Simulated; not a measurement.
# LaHg2: stress in a strained cell

LaHg2 is deformed so: zz strain of -2 %. What stress and forces result, by LAPW, PAW and all-electron datasets made for the crystal?

Method: DFT PBEsol, scalar-relativistic.

## Step 1: The structure to begin with

The structure is trigonal, space group P-3m1 (No. 164). The conventional cell has a = 4.960 Å, b = 4.960 Å, c = 3.650 Å, α = 90.00°, β = 90.00°, γ = 120.00°. Around La (site symmetry -3m) lie 12 Hg at 3.30 to 3.50 Å and 2 La at 3.65 Å. Around Hg (site symmetry 3m) lie 3 Hg at 2.89 Å and 3 La at 3.30 Å.

Coordinates:

```xyz
3
Lattice="4.9600 0.0000 0.0000 -2.4800 4.2955 0.0000 0.0000 0.0000 3.6500" Properties=species:S:1:pos:R:3 pbc="T T T"
La    0.0000    0.0000    0.0000
Hg    0.0000    2.8637    1.6425
Hg    2.4800    1.4318    2.0075
```

Atoms are numbered in the order of the input: La1, Hg2, Hg3.

## Step 2: After the deformation

Space group P-3m1 before, P-3m1 after.

## Step 3: Full-potential LAPW

The input, input.yaml:

```yaml
crystal:
  lattice:
    - [4.9600017309, 0.0, 0.0]
    - [-2.4800008654, 4.2954875017, 0.0]
    - [0.0, 0.0, 3.577]
  atoms:
    - { symbol: La, position: [0.0, 0.0, 0.0] }
    - { symbol: Hg, position: [0.3333333333, 0.6666666667, 0.45] }
    - { symbol: Hg, position: [0.6666666667, 0.3333333333, 0.55] }
kpoints:
  mp_grid: { grid: [10, 10, 11] }
  band_path:
    path:
      - [0.0, 0.0, 0.0]
      - [0.5, 0.0, 0.0]
      - [0.3333333333, 0.3333333333, 0.0]
      - [0.0, 0.0, 0.0]
      - [0.0, 0.0, 0.5]
      - [0.5, 0.0, 0.5]
      - [0.3333333333, 0.3333333333, 0.5]
      - [0.0, 0.0, 0.5]
      - [0.5, 0.0, 0.5]
    npoints: 5
scf:
  occupations: { method: fermi_dirac, width: 0.03 }
hamiltonian:
  xc: pbesol
  pseudopotentials: { kind: all_electron, lapw: { basis_error: 0.0005 } }
output:
  forces: true
  stress: true
  eigenvalues: true
```

Started as:

```
dft run input.yaml --threads 1 --pin off --max-ram 4096MiB --backend cpu --events-out ev --progress --plain --runs-dir out
```

The program printed (excerpt; [...] marks lines left out):

```text
LAPW: plane waves up to 8.369 Å⁻¹, error target 5.0e-4 eV per atom; small_component_spin mean_spin; La in spheres of 1.443 Å, 29 of its electrons in bands, Dirac shells []; Hg in spheres of 1.443 Å, 44 of its electrons in bands, Dirac shells []
[...]
Pseudopotentials: kind: all_electron
Pseudopotential: La, LAPW, valence charge 29, Koelling and Harmon's equation, gaussian nucleus
Pseudopotential: Hg, LAPW, valence charge 44, Koelling and Harmon's equation, gaussian nucleus
Functional definition: PBEsol
[...]
Crystal: 3 atoms, lattice volume = 76.210 Å³
Basis set: ecut = 266.8453960260595 eV, 765 PW (Γ), exchange–correlation at level 2
Bands: 71, of which v1, the nominal top of the filled ones, is band 59 counted from 1 (58 counted from 0)
Symmetry: 12 space group operations
Space group: P-3m1 (ITA 164), of the structure as read, at distance tolerance 4.2e-5 Å
k-points: 124 of 1100
[...]
SCF iter   1: F=—  HF=-1298391.167773 eV  |F-HF|=—  |Δ(HF+E_count)|=         —  Δρ=3.23e-2  dr2=2.44e0  ethr=2.08e-3  ⟨swp⟩=2.0  Hψ=52655  notcnv=0
[...]
the basis was enlarged: its passes take 79.4 KiB over the memory plan, 1 of 1 planned eigensolver slots
[...]
SCF iter   9: F=-1298389.983612 eV  HF=-1298389.983612 eV  |F-HF|=1.40e-8  |Δ(HF+E_count)|=   4.11e-7  Δρ=1.28e-5  dr2=6.49e-8  ethr=7.31e-10  ⟨swp⟩=2.7  Hψ=26029  notcnv=0
[...]
NSCF: frozen V_eff on 41 k-points
SCF converged after 9 iterations
Free energy (F): -1298389.983612 eV
[...]
E sigma→0 (E₀):  -1298389.979728 eV
Entropy (-TS):   -0.007768 eV (-2.589 meV/atom)
Fermi energy:    18.351646 eV
[...]
--- Forces (eV/Å), atoms counted from 1 ---
  atom   1  La    -0.00000000    -0.00000000     0.00000000
  atom   2  Hg     0.00000000    -0.00000000     0.29660741
  atom   3  Hg     0.00000000     0.00000000    -0.29660741
[...]
--- Stress (GPa, compression-positive) ---
        0.544180       0.000000       0.000000
        0.000000       0.544180      -0.000000
        0.000000      -0.000000      -0.557213
  P = ⅓ Tr σ = 0.1770 GPa (1.770 kbar)
--- Band table (eV; the first three rows and the last of 124) ---
[...]
```

It took 2.8 min on 1 thread of Intel Xeon Platinum 8259CL at 2.50GHz (Skylake/Cascade Lake), shared host; peak memory 1.2 GiB.

Result: pressure 0.18 GPa; no gap; largest force 0.297 eV/Å.

## Step 4: PAW with frozen cores

The input, input.yaml:

```yaml
crystal:
  lattice:
    - [4.9600017309, 0.0, 0.0]
    - [-2.4800008654, 4.2954875017, 0.0]
    - [0.0, 0.0, 3.577]
  atoms:
    - { symbol: La, position: [0.0, 0.0, 0.0] }
    - { symbol: Hg, position: [0.3333333333, 0.6666666667, 0.45] }
    - { symbol: Hg, position: [0.6666666667, 0.3333333333, 0.55] }
kpoints:
  mp_grid: { grid: [10, 10, 11] }
scf:
  occupations: { method: fermi_dirac, width: 0.03 }
hamiltonian:
  xc: pbesol
  pseudopotentials: { kind: paw }
output:
  forces: true
  stress: true
  eigenvalues: true
  efg: { contact_densities: true }
```

Started as:

```
dft run input.yaml --threads 1 --pin off --max-ram 4096MiB --backend cpu --events-out ev --progress --plain --runs-dir out
```

The program printed (excerpt; [...] marks lines left out):

```text
La, Hg: output.efg is read without spin–orbit coupling, which moves field gradients at and beside such atoms by some per cent and up to a factor of two; PAW files take it under magnetization.noncollinear and magnetization.spin_orbit
[...]
Pseudopotentials: kind: paw
Pseudopotential: La, paw, valence charge 11, recommended cutoff 420 eV (normal)
Pseudopotential: Hg, paw, valence charge 20, recommended cutoff 420 eV (normal)
Functional definition: PBEsol
[...]
Crystal: 3 atoms, lattice volume = 76.210 Å³
Basis set: ecut = 420 eV, 1493 PW (Γ), exchange–correlation on 72×72×48 points (8 copies of the dense FFT grid, shifted against one another)
Bands: 31, of which v1, the nominal top of the filled ones, is band 26 counted from 1 (25 counted from 0)
Symmetry: 12 space group operations
Space group: P-3m1 (ITA 164), of the structure as read, at distance tolerance 4.2e-5 Å
k-points: 124 of 1100
[...]
  atom   1  La    -0.00000000     0.00000000     0.00000000
  atom   2  Hg    -0.00000000    -0.00000000     0.29679573
  atom   3  Hg    -0.00000000     0.00000000    -0.29679573
[...]
--- Stress (GPa, compression-positive) ---
        0.527470       0.000000       0.000000
        0.000000       0.527470      -0.000000
        0.000000      -0.000000      -0.573206
  P = ⅓ Tr σ = 0.1606 GPa (1.606 kbar)
--- PAW observables at the nuclei: V_zz in 10²¹ V/m², potentials from the cell's mean, atoms counted from 1 ---
  atom   1  La V_zz =    +9.858706   η = 0.0000   by run symmetry: allowed
            electrostatic potential = -9880.461981 V   contact ρ = 2244031.764767 e/Å³
  atom   2  Hg V_zz =   +23.527773   η = 0.0000   by run symmetry: allowed
            electrostatic potential = -16795.704673 V   contact ρ = 14111823.553293 e/Å³
  atom   3  Hg V_zz =   +23.527773   η = 0.0000   by run symmetry: allowed
            electrostatic potential = -16795.704673 V   contact ρ = 14111823.553293 e/Å³
--- Band table (eV; the first three rows and the last of 124) ---
[...]
```

It took 17 s on 1 thread of Intel Xeon Platinum 8259CL at 2.50GHz (Skylake/Cascade Lake), shared host; peak memory 0.64 GiB.

Result: pressure 0.16 GPa; no gap; largest force 0.297 eV/Å; Vzz La1 9.86 (η = 0.00), Hg2 23.53 (η = 0.00) (10²¹ V/m²).

## Step 5: All-electron PAW on datasets made for the crystal

input.yaml: that of step 4 with these lines changed.

```diff
@@ -15,3 +15,3 @@
   xc: pbesol
-  pseudopotentials: { kind: paw }
+  pseudopotentials: { kind: all_electron, datasets: crystal }
 output:
```

Started as:

```
dft run input.yaml --threads 1 --pin off --max-ram 4096MiB --backend cpu --events-out ev --progress --plain --runs-dir out
```

The program printed:

```text
hamiltonian.pseudopotentials.datasets: crystal makes datasets for this crystal and solves the spheres of its atoms anew in each pass: cutoff 260.0 eV, the density's 1040.0 eV; for an error of 0.50 meV an atom under PBE, 1.5 meV for the cell; an energy difference from a run of another recipe may be off by several times the error for the cell, under r2SCAN by more, where some 0.1 meV an atom stays at smaller errors; La in spheres of 1.376 Å, 11 of its electrons in bands; Hg in spheres of 1.376 Å, 12 of its electrons in bands
band count auto-derived: 30 (N_el = 35.0; filled up to band 18; 22 by the electrons, moments and atoms)
La, Hg: output.efg is read without spin–orbit coupling, which moves field gradients at and beside such atoms by some per cent and up to a factor of two; PAW files take it under magnetization.noncollinear and magnetization.spin_orbit
Engine: dft
Pseudopotentials: kind: all_electron
Pseudopotential: La, paw, valence charge 11, recommended cutoff 260 eV (normal), Koelling and Harmon's equation, gaussian nucleus
Pseudopotential: Hg, paw, valence charge 12, recommended cutoff 260 eV (normal), Koelling and Harmon's equation, gaussian nucleus
Functional definition: PBEsol
  exchange = pbesol_x
  correlation = pbesol_c
Crystal: 3 atoms, lattice volume = 76.210 Å³
Basis set: ecut = 260 eV, 705 PW (Γ), exchange–correlation on 54×54×40 points (8 copies of the dense FFT grid, shifted against one another)
Bands: 30, of which v1, the nominal top of the filled ones, is band 18 counted from 1 (17 counted from 0)
Symmetry: 12 space group operations
Space group: P-3m1 (ITA 164), of the structure as read, at distance tolerance 4.2e-5 Å
k-points: 124 of 1100
Non-local potential: La, projectors of the file, l = 0: 2, l = 1: 2, l = 2: 1, l = 3: 2
Non-local potential: Hg, projectors of the file, l = 0: 1, l = 1: 1, l = 2: 2
PAW form: soft (Blöchl's): semilocal exchange-correlation on the pseudo side does not see the compensation charge
PAW one-centre angular grid: La, 590 points (default); XC on its mesh's 1849 points in the sphere
PAW one-centre angular grid: Hg, 590 points (default); XC on its mesh's 1813 points in the sphere
Initial density: superposition of atomic densities (neutral atoms: chi_scale 0, normalization atom)
Initial wavefunctions: pseudopotential atomic-orbital guess
Functional: x = pbesol(κ = 0.804, μ = 0.12345679012345678), c = pbesol(β = 0.046)
iter 1 solved again at ethr=1.51e-2 eV; its pass at ethr=1.00e-1 eV (dr2=5.29e0 eV) is discarded
SCF iter   1: F=—  HF=-1298391.235493 eV  |F-HF|=—  |Δ(HF+E_count)|=         —  Δρ=5.86e-2  dr2=5.28e0  ethr=1.51e-2  ⟨swp⟩=2.0  Hψ=20413  notcnv=0
preconditioner: auto → Kerker (q_TF=auto, 2.396 Å⁻¹)  [metal: Δε(μ)=0.001 eV  Ē_g=9.114 eV  σ=0.030 eV  W_gap=0.01  n_scr=20 (ndim 8)  ℏωp=24.4 eV  f_vac=0.000  D(μ)=4.31/eV (n_scr^D=44)]
SCF iter   2: F=—  HF=-1298390.332574 eV  |F-HF|=—  |Δ(HF+E_count)|=   9.03e-1  Δρ=2.77e-2  dr2=1.13e0  ethr=1.51e-2  ⟨swp⟩=2.0  Hψ=7445  notcnv=0
iter 3 solved again at ethr=1.24e-4 eV; its pass at ethr=3.23e-3 eV (dr2=4.34e-2 eV) is discarded
SCF iter   3: F=—  HF=-1298389.957394 eV  |F-HF|=—  |Δ(HF+E_count)|=   3.75e-1  Δρ=6.00e-3  dr2=4.21e-2  ethr=1.24e-4  ⟨swp⟩=3.0  Hψ=17430  notcnv=0  defer=23
SCF iter   4: F=—  HF=-1298389.975975 eV  |F-HF|=—  |Δ(HF+E_count)|=   1.86e-2  Δρ=4.11e-3  dr2=8.20e-3  ethr=1.20e-4  ⟨swp⟩=3.2  Hψ=9378  notcnv=0  defer=11
SCF iter   5: F=—  HF=-1298389.981124 eV  |F-HF|=—  |Δ(HF+E_count)|=   5.15e-3  Δρ=7.84e-4  dr2=3.85e-4  ethr=2.34e-5  ⟨swp⟩=3.1  Hψ=7192  notcnv=0  defer=7
SCF iter   6: F=—  HF=-1298389.983605 eV  |F-HF|=—  |Δ(HF+E_count)|=   2.48e-3  Δρ=2.52e-4  dr2=4.64e-5  ethr=1.10e-6  ⟨swp⟩=3.1  Hψ=8528  notcnv=0  defer=5
SCF iter   7: F=—  HF=-1298389.983626 eV  |F-HF|=—  |Δ(HF+E_count)|=   2.11e-5  Δρ=1.05e-4  dr2=9.32e-6  ethr=1.32e-7  ⟨swp⟩=3.0  Hψ=6498  notcnv=0  defer=5
SCF iter   8: F=—  HF=-1298389.983627 eV  |F-HF|=—  |Δ(HF+E_count)|=   7.76e-7  Δρ=2.27e-5  dr2=3.95e-7  ethr=2.66e-8  ⟨swp⟩=3.0  Hψ=6422  notcnv=0  defer=4
SCF iter   9: F=-1298389.983627 eV  HF=-1298389.983627 eV  |F-HF|=6.10e-8  |Δ(HF+E_count)|=   8.41e-8  Δρ=8.35e-6  dr2=5.84e-8  ethr=1.13e-9  ⟨swp⟩=3.3  Hψ=7044  notcnv=0  defer=3
WARN: these bands are not tested for levels that they lack, and near the highest can lack one: the test was left open at 1 of its k-points (by spin channel)
2 of the run's printed levels, from 18.79 eV on, may lie off, as they stand: their residual norms reach 0.022 eV (residual_norms_ev in the JSON report holds each one's)
SCF 1 converged in 9 iterations: F = -1298389.983630 eV  dr2 = 5.84e-8
  Residual-converged pass: ⟨swp⟩=4.1  Hψ=9396  notcnv=0  max |occ|·‖R‖ = 6.2e-6 eV (tolerance 6.5e-6 eV)  dr2=6.03e-8  dr2_onsite=7.26e-8  max |Δocc| = 2.1e-9
SCF converged after 9 iterations
Free energy (F): -1298389.983630 eV
Harris-Foulkes:  -1298389.983630 eV  (|F-HF|=6.10e-8)
Internal energy: -1298389.975863 eV  (E = F + TS)
E sigma→0 (E₀):  -1298389.979746 eV
Entropy (-TS):   -0.007767 eV (-2.589 meV/atom)
Past the cutoff: the bands carry plane waves up to 1.75 times it, of which those up to 1.5 times it add -0.000372 eV an atom, each by itself; the spheres take 0.000439 eV an atom off the energy for waves past 1.75 times it
By the cutoff:   a pressure is off by up to 0.007 GPa (1.2 times the spheres' own share and the shells' term, over an atom's volume, and 0.004 GPa: a bound that held against runs at twice the plane waves)
Past the cutoffs: a stress includes 0.0007 GPa for waves and charges beyond them, in addition to the slope of what the spheres take
In the spheres:  the bands' charges fall short by 2.2e-6 e at most (sound up to 1e-3)
Fermi energy:    18.351661 eV
--- Per-component energies (eV) ---
  The terms above E_closure are by the made datasets' own strengths, without shells solved beside the bands.
--- Forces (eV/Å), atoms counted from 1 ---
  atom   1  La     0.00000000     0.00000000     0.00000000
  atom   2  Hg    -0.00000000     0.00000000     0.29629793
  atom   3  Hg     0.00000000    -0.00000000    -0.29629793
  max |Σ_I F_I| component: 5.55e-17 eV/Å
--- Stress (GPa, compression-positive) ---
        0.547770      -0.000000       0.000000
        0.000000       0.547770      -0.000000
        0.000000      -0.000000      -0.556537
  P = ⅓ Tr σ = 0.1797 GPa (1.797 kbar)
--- PAW observables at the nuclei: V_zz in 10²¹ V/m², potentials from the cell's mean, atoms counted from 1 ---
  atom   1  La V_zz =    +9.870610   η = 0.0000   by run symmetry: allowed
            electrostatic potential = -9878.279739 V   contact ρ = 2243580.244452 e/Å³
  atom   2  Hg V_zz =   +23.339452   η = 0.0000   by run symmetry: allowed
            electrostatic potential = -16792.639352 V   contact ρ = 14102849.694197 e/Å³
  atom   3  Hg V_zz =   +23.339452   η = 0.0000   by run symmetry: allowed
            electrostatic potential = -16792.639352 V   contact ρ = 14102849.694197 e/Å³
--- Band table (eV; the first three rows and the last of 124) ---
  k-point 0: bands = ["-14.5785", "1.6807", "1.6807", "2.2284", "9.8586", "10.6059", "10.7065", "10.7065", "10.8677", "10.8677", "11.1167", "11.3568", "11.3568", "11.6125", "11.6125", "17.2631", "17.2631", "17.7823", "18.1033", "19.9292"]
  k-point 1: bands = ["-14.5696", "1.6930", "1.6930", "2.1215", "9.9358", "10.6996", "10.6996", "10.7078", "10.8396", "10.8396", "11.1772", "11.3191", "11.3191", "11.6198", "11.6198", "17.3967", "17.3967", "17.8284", "18.3168", "19.9135"]
  k-point 2: bands = ["-14.5455", "1.7263", "1.7263", "1.8484", "10.1063", "10.6626", "10.6626", "10.7845", "10.7845", "11.0405", "11.2326", "11.2326", "11.3435", "11.6265", "11.6265", "17.7724", "17.7724", "17.9461", "18.7881", "19.7914"]
  k-point 123: bands = ["-14.4630", "1.1254", "1.7687", "1.7801", "10.1873", "10.4147", "10.4292", "10.4821", "11.0276", "11.0804", "11.5257", "11.7535", "11.7561", "12.1585", "13.7739", "14.1797", "17.7372", "17.8086", "18.7539", "19.9652"]
```

It took 44 s on 1 thread of Intel Xeon Platinum 8259CL at 2.50GHz (Skylake/Cascade Lake), shared host; peak memory 0.99 GiB.

In short: pressure 0.18 GPa; largest force 0.296 eV/Å; Vzz La1 9.87 (η = 0.00), Hg2 23.34 (η = 0.00) (10²¹ V/m²).

## Step 6: Stress and forces compared

Stress (GPa, compression positive):

```tsv
method	xx	yy	zz	yz	xz	xy
LAPW	0.54	0.54	-0.56	0.00	0.00	0.00
PAW	0.53	0.53	-0.57	0.00	0.00	0.00
crystal datasets	0.55	0.55	-0.56	0.00	0.00	0.00
```

Forces (eV/Å):

```tsv
atom	LAPW x	LAPW y	LAPW z	PAW x	PAW y	PAW z	crystal datasets x	crystal datasets y	crystal datasets z
La1	0.000	0.000	0.000	0.000	0.000	0.000	0.000	0.000	0.000
Hg2	0.000	0.000	0.297	0.000	0.000	0.297	0.000	0.000	0.296
Hg3	0.000	0.000	-0.297	0.000	0.000	-0.297	0.000	0.000	-0.296
```

| method | pressure (GPa) | largest force (eV/Å) | Vzz La1 (10²¹ V/m²) | Vzz Hg2 (10²¹ V/m²) | SCF cycles, by the record's count |
| --- | --- | --- | --- | --- | --- |
| LAPW | 0.18 | 0.297 | – | – | 9 |
| PAW | 0.16 | 0.297 | 9.86 | 23.53 | 6 |
| crystal datasets | 0.18 | 0.296 | 9.87 | 23.34 | 9 |

## Step 7: What came out

| quantity | value |
| --- | --- |
| pressure | LAPW 0.18, PAW 0.16, crystal datasets 0.18 GPa |
| largest shear or deviatoric stress (LAPW) | 0.73 GPa |

In words: The largest part of the stress beyond the pressure is 0.73 GPa in size, in the zz component; the atoms are carried along and not relaxed. No run of the undeformed cell stands beside it, so pressure and stress hold what the given cell had before the change, as far as its symmetry allows. PAW: stress within 0.02 GPa of LAPW, forces within 1 meV/Å. Crystal datasets: stress within 0.01 GPa of LAPW, forces within 1 meV/Å. Spin-orbit coupling is left out, though the cell holds Hg; in elements this heavy it can shift bands and gaps by tenths of an eV.
